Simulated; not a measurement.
# ZrC: stress in a strained cell

ZrC is deformed so: equal xx and yy strain of +3 %. What stress and forces result, by LAPW, PAW and all-electron datasets made for the crystal?

Program: an electronic-structure code. Level of theory: DFT PBEsol, scalar-relativistic. These are calculated values, not measurements.

## 1. Starting point

The structure is cubic, space group Fm-3m (No. 225). Conventional cell: a = 4.700 Å, b = 4.700 Å, c = 4.700 Å, α = 90.00°, β = 90.00°, γ = 90.00°. Zr (site symmetry m-3m) is surrounded by 6 C at 2.35 Å. C (site symmetry m-3m) has 6 Zr at 2.35 Å as nearest neighbours.

As a file:

```cif
data_structure
_symmetry_space_group_name_H-M 'P 1'
_symmetry_Int_Tables_number 1
_cell_length_a 3.3237
_cell_length_b 3.3237
_cell_length_c 3.3237
_cell_angle_alpha 60.000
_cell_angle_beta 60.000
_cell_angle_gamma 60.000
_cell_volume 25.96
loop_
_atom_site_label
_atom_site_type_symbol
_atom_site_fract_x
_atom_site_fract_y
_atom_site_fract_z
_atom_site_occupancy
Zr1 Zr 0.50000 0.50000 0.50000 1
C1 C 0.00000 0.00000 0.00000 1
```

Atoms are numbered in the order of the input: Zr1, C2.

## 2. The deformed structure

Space group Fm-3m before, I4/mmm after.

## 3. Full-potential LAPW

The input, input.yaml:

```yaml
crystal:
  lattice:
    - [0.0, 2.4207163, 2.35021]
    - [2.4207163, 0.0, 2.35021]
    - [2.4207163, 2.4207163, 0.0]
  atoms:
    - { symbol: Zr, position: [0.5, 0.5, 0.5] }
    - { symbol: C, position: [0.0, 0.0, 0.0] }
kpoints:
  mp_grid: { grid: [15, 15, 15] }
  band_path:
    path:
      - [0.0, 0.0, 0.0]
      - [0.0, 0.5, 0.5]
      - [0.25, 0.75, 0.5]
      - [0.0, 0.5, 0.0]
      - [0.0, 0.0, 0.0]
      - [0.5, 0.5, 0.0]
      - [0.3826125, 0.6173875, 0.0]
      - [-0.3826125, 0.3826125, 0.0]
      - [0.0, 0.0, 0.0]
    npoints: 5
scf:
  occupations: { method: fermi_dirac, width: 0.05 }
hamiltonian:
  xc: pbesol
  pseudopotentials: { kind: all_electron, lapw: { basis_error: 0.00025 } }
output:
  forces: true
  stress: true
  eigenvalues: true
```

Command:

```
$ dft run input.yaml --threads 1 --pin off --max-ram 3072MiB --backend cpu --events-out ev --progress --plain --runs-dir out
```

Standard output, cut to the lines that bear on the results:

```text
LAPW: plane waves up to 8.845 Å⁻¹, error target 2.5e-4 eV per atom; small_component_spin mean_spin; C in spheres of 1.053 Å, 6 of its electrons in bands, Dirac shells []; Zr in spheres of 1.297 Å, 30 of its electrons in bands, Dirac shells []
[...]
Pseudopotentials: kind: all_electron
Pseudopotential: Zr, LAPW, valence charge 30, Koelling and Harmon's equation, gaussian nucleus
Pseudopotential: C, LAPW, valence charge 6, Koelling and Harmon's equation, gaussian nucleus
Functional definition: PBEsol
[...]
Crystal: 2 atoms, lattice volume = 27.544 Å³
Basis set: ecut = 298.0801653679225 eV, 331 PW (Γ), exchange–correlation at level 2
Bands: 22, of which v1, the nominal top of the filled ones, is band 18 counted from 1 (17 counted from 0)
Symmetry: 16 space group operations
Space group: I4/mmm (ITA 139), of the structure as read, at distance tolerance 3.0e-5 Å
k-points: 288 of 3375
[...]
SCF iter   1: F=—  HF=-98908.042996 eV  |F-HF|=—  |Δ(HF+E_count)|=         —  Δρ=1.14e-1  dr2=5.44e0  ethr=1.51e-2  ⟨swp⟩=2.0  Hψ=41837  notcnv=0
[...]
the basis was enlarged: its passes take 262.6 KiB over the memory plan, 1 of 1 planned eigensolver slots
[...]
SCF iter  10: F=-98906.270602 eV  HF=-98906.270602 eV  |F-HF|=1.24e-9  |Δ(HF+E_count)|=   5.91e-8  Δρ=3.27e-6  dr2=2.96e-9  ethr=5.83e-10  ⟨swp⟩=2.0  Hψ=19616  notcnv=0
[...]
NSCF: frozen V_eff on 41 k-points
SCF converged after 10 iterations
Free energy (F): -98906.270602 eV
[...]
E sigma→0 (E₀):  -98906.269311 eV
Entropy (-TS):   -0.002583 eV (-1.291 meV/atom)
Fermi energy:    15.326420 eV
[...]
--- Forces (eV/Å), atoms counted from 1 ---
  atom   1  Zr     0.00000000     0.00000000     0.00000000
  atom   2  C     -0.00000000     0.00000000     0.00000000
[...]
--- Stress (GPa, compression-positive) ---
      -18.317222       0.000000       0.000000
        0.000000     -18.317222       0.000000
        0.000000       0.000000     -10.041444
  P = ⅓ Tr σ = -15.5586 GPa (-155.586 kbar)
--- Band table (eV; the first three rows and the last of 288) ---
  k-point 0: bands = ["-382.3498", "-295.4827", "-295.4827", "-295.4688", "-248.1488", "-152.9220", "-152.9117", "-152.9117", "-152.9083", "-152.8946", "-32.8692", "-10.6513", "-10.6513", "-10.6277", "4.2564", "16.2233", "16.2233", "16.2801", "16.2801", "16.3536", "16.5485", "17.8088"]
[...]
```

Run time: 1.7 min. Hardware: 1 thread of Arm Neoverse N1, shared host; peak memory 0.76 GiB.

Read from it: pressure -15.56 GPa; no gap.

## 4. Frozen-core PAW

The input, input.yaml:

```yaml
crystal:
  lattice:
    - [0.0, 2.4207163, 2.35021]
    - [2.4207163, 0.0, 2.35021]
    - [2.4207163, 2.4207163, 0.0]
  atoms:
    - { symbol: Zr, position: [0.5, 0.5, 0.5] }
    - { symbol: C, position: [0.0, 0.0, 0.0] }
kpoints:
  mp_grid: { grid: [15, 15, 15] }
scf:
  occupations: { method: fermi_dirac, width: 0.05 }
hamiltonian:
  xc: pbesol
  pseudopotentials: { kind: paw }
output:
  forces: true
  stress: true
  eigenvalues: true
  efg: { contact_densities: true }
  write_density: true
  write_potential: true
  elf: true
  volumetric_format: npy
```

Command:

```
$ dft run input.yaml --threads 1 --pin off --max-ram 3072MiB --backend cpu --events-out ev --progress --plain --runs-dir out
```

Standard output, cut to the lines that bear on the results:

```text
Zr: output.efg is read without spin–orbit coupling, which moves field gradients at and beside such atoms by some per cent and up to a factor of two; PAW files take it under magnetization.noncollinear and magnetization.spin_orbit
[...]
Pseudopotentials: kind: paw
Pseudopotential: Zr, paw, valence charge 12, recommended cutoff 420 eV (normal)
Pseudopotential: C, paw, valence charge 4, recommended cutoff 420 eV (normal)
Functional definition: PBEsol
[...]
Crystal: 2 atoms, lattice volume = 27.544 Å³
Basis set: ecut = 420 eV, 535 PW (Γ), exchange–correlation on 48×48×48 points (8 copies of the dense FFT grid, shifted against one another)
Bands: 12, of which v1, the nominal top of the filled ones, is band 8 counted from 1 (7 counted from 0)
Symmetry: 16 space group operations
Space group: I4/mmm (ITA 139), of the structure as read, at distance tolerance 3.0e-5 Å
k-points: 288 of 3375
[...]
Fermi energy:    13.767668 eV
[...]
--- Forces (eV/Å), atoms counted from 1 ---
  atom   1  Zr     0.00000000     0.00000000    -0.00000000
  atom   2  C     -0.00000000     0.00000000     0.00000000
[...]
--- Stress (GPa, compression-positive) ---
      -18.371695       0.000000       0.000000
        0.000000     -18.371695       0.000000
        0.000000       0.000000     -10.094711
  P = ⅓ Tr σ = -15.6127 GPa (-156.127 kbar)
--- PAW observables at the nuclei: V_zz in 10²¹ V/m², potentials from the cell's mean, atoms counted from 1 ---
  atom   1  Zr V_zz =    -4.289541   η = 0.0000   by run symmetry: allowed
            electrostatic potential = -5928.420218 V   contact ρ = 489711.023411 e/Å³
  atom   2  C  V_zz =    -0.356803   η = 0.0000   by run symmetry: allowed
            electrostatic potential = -421.941936 V   contact ρ = 862.647574 e/Å³
--- Band table (eV; the first three rows and the last of 288) ---
  k-point 0: bands = ["-34.4310", "-12.2121", "-12.2121", "-12.1884", "2.6972", "14.6650", "14.6650", "14.7216", "14.7216", "14.7949", "14.9898", "16.2508"]
[...]
```

It took 13 s on 1 thread of Arm Neoverse N1, shared host; peak memory 0.41 GiB.

This run gives: pressure -15.61 GPa; no gap; Vzz Zr1 -4.29 (η = 0.00), C2 -0.36 (η = 0.00) (10²¹ V/m²).

The fields are shown in the conventional cell of this run's space group, carried over from its grid by interpolation.

Density in a lattice plane of the grid's cell (edges 3.42 and 4.70 Å, at 0.000 of the third edge), which holds Zr and C.

Values in e/Å³, 12 rows by 8 columns:
```
1.58 1.15 0.47 0.20 0.13 0.20 0.47 1.15
0.75 0.55 0.28 0.15 0.11 0.15 0.28 0.55
0.46 0.34 0.19 0.12 0.10 0.12 0.19 0.34
1.67 0.97 0.27 0.13 0.11 0.13 0.27 0.97
4.16 3.18 0.77 0.17 0.13 0.17 0.77 3.18
2.71 3.93 1.21 0.21 0.15 0.21 1.21 3.93
4.16 3.18 0.77 0.17 0.13 0.17 0.77 3.18
1.67 0.97 0.27 0.13 0.11 0.13 0.27 0.97
0.46 0.34 0.19 0.12 0.10 0.12 0.19 0.34
0.75 0.55 0.28 0.15 0.11 0.15 0.28 0.55
1.58 1.15 0.47 0.20 0.13 0.20 0.47 1.15
1.60 1.46 0.59 0.23 0.15 0.23 0.59 1.46
```
Columns run along the first of these edges and rows up along the second, over one cell in 8 and 12 even steps from the bottom left corner. Atoms in the plane (fractional): Zr at (0.00, 0.50), C at (0.00, 0.00).

ELF in the same plane.

Ten even steps from ' ' (0.01) to '@' (0.81):
```
::--##@@@@@@##==::::::==##@@@@@@##--
##%%@@@@@@%%**==::::::==**%%@@@@@@%%
@@@@@@@@%%##++--::::::--++##%%@@@@@@
####******++==--::::::--==++******##
::::::::::::::::::::::::::::::::::::
++==--::........::::::........::--==
@@@@%%++::..  ....::....  ..::++%%@@
%%@@@@@@**::  ....::....  ::**@@@@@@
--++%%@@%%==......::......==%%@@%%++
  ::##@@@@==......::......==@@@@##::
--++%%@@%%==......::......==%%@@%%++
%%@@@@@@**::  ....::....  ::**@@@@@@
@@@@%%++::..  ....::....  ..::++%%@@
++==--::........::::::........::--==
::::::::::::::::::::::::::::::::::::
####******++==--::::::--==++******##
@@@@@@@@%%##++--::::::--++##%%@@@@@@
##%%@@@@@@%%**==::::::==**%%@@@@@@%%
::--##@@@@@@##==::::::==##@@@@@@##--
  ..++@@@@@@##==::::::==##@@@@@@++..
```
Columns run along the first of these edges and rows up along the second, over one cell in 18 and 20 even steps from the bottom left corner. Atoms in the plane (fractional): Zr at (0.00, 0.50), C at (0.00, 0.00).

Both are smooth fields of the valence electrons: close to the nuclei they are not physical.

The highest ELF values outside the cores: 0.81 in the shell around C, 0.7 Å from C.

## 5. All-electron PAW on datasets made for the crystal

Edit input.yaml of step 4 so:

```diff
@@ -14,3 +14,3 @@
   xc: pbesol
-  pseudopotentials: { kind: paw }
+  pseudopotentials: { kind: all_electron, datasets: crystal }
 output:
@@ -20,5 +20 @@
   efg: { contact_densities: true }
-  write_density: true
-  write_potential: true
-  elf: true
-  volumetric_format: npy
```

Command:

```
$ dft run input.yaml --threads 1 --pin off --max-ram 3072MiB --backend cpu --events-out ev --progress --plain --runs-dir out
```

Standard output, cut to the lines that bear on the results:

```text
[...]
Zr: output.efg is read without spin–orbit coupling, which moves field gradients at and beside such atoms by some per cent and up to a factor of two; PAW files take it under magnetization.noncollinear and magnetization.spin_orbit
[...]
Pseudopotentials: kind: all_electron
Pseudopotential: Zr, paw, valence charge 12, recommended cutoff 280 eV (normal), Koelling and Harmon's equation, gaussian nucleus
Pseudopotential: C, paw, valence charge 4, recommended cutoff 280 eV (normal), Koelling and Harmon's equation, gaussian nucleus
Functional definition: PBEsol
[...]
Crystal: 2 atoms, lattice volume = 27.544 Å³
Basis set: ecut = 280 eV, 299 PW (Γ), exchange–correlation on 40×40×40 points (8 copies of the dense FFT grid, shifted against one another)
Bands: 12, of which v1, the nominal top of the filled ones, is band 8 counted from 1 (7 counted from 0)
Symmetry: 16 space group operations
[...]
--- Forces (eV/Å), atoms counted from 1 ---
  atom   1  Zr     0.00000000    -0.00000000    -0.00000000
  atom   2  C     -0.00000000    -0.00000000     0.00000000
[...]
--- Stress (GPa, compression-positive) ---
      -18.316783       0.000000       0.000000
        0.000000     -18.316783       0.000000
        0.000000       0.000000     -10.041512
  P = ⅓ Tr σ = -15.5584 GPa (-155.584 kbar)
--- PAW observables at the nuclei: V_zz in 10²¹ V/m², potentials from the cell's mean, atoms counted from 1 ---
  atom   1  Zr V_zz =    -4.318640   η = -0.0000   by run symmetry: allowed
            electrostatic potential = -5926.550592 V   contact ρ = 489773.334134 e/Å³
  atom   2  C  V_zz =    -0.354192   η = 0.0000   by run symmetry: allowed
            electrostatic potential = -421.214581 V   contact ρ = 862.793302 e/Å³
--- Band table (eV; the first three rows and the last of 288) ---
  k-point 0: bands = ["-32.8691", "-10.6512", "-10.6512", "-10.6276", "4.2564", "16.2232", "16.2232", "16.2801", "16.2801", "16.3534"]
[...]
```

Run time: 28 s. Hardware: 1 thread of Arm Neoverse N1, shared host; peak memory 0.57 GiB.

In short: pressure -15.56 GPa; no gap; Vzz Zr1 -4.32 (η = 0.00), C2 -0.35 (η = 0.00) (10²¹ V/m²).

## 6. Stress and forces compared

Stress (GPa, compression positive):

```tsv
method	xx	yy	zz	yz	xz	xy
LAPW	-18.32	-18.32	-10.04	0.00	0.00	0.00
PAW	-18.37	-18.37	-10.09	0.00	0.00	0.00
crystal datasets	-18.32	-18.32	-10.04	0.00	0.00	0.00
```

```
          method  pressure (GPa)  Vzz Zr1 (10²¹ V/m²)  Vzz C2 (10²¹ V/m²)  SCF cycles, all passes
            LAPW          -15.56                    –                   –                      10
             PAW          -15.61                -4.29               -0.36                       6
crystal datasets          -15.56                -4.32               -0.35                       8
```

## 7. Summary of results

| quantity | value |
| --- | --- |
| pressure | LAPW -15.56, PAW -15.61, crystal datasets -15.56 GPa |
| largest shear or deviatoric stress (LAPW) | 5.52 GPa |

**Reading.** The largest part of the stress beyond the pressure is 5.52 GPa in size, in the zz component; the atoms are carried along and not relaxed. No run of the undeformed cell stands beside it, so the pressure holds what the given cell had before the change. PAW: stress within 0.05 GPa of LAPW. Crystal datasets: stress within 0.01 GPa of LAPW.
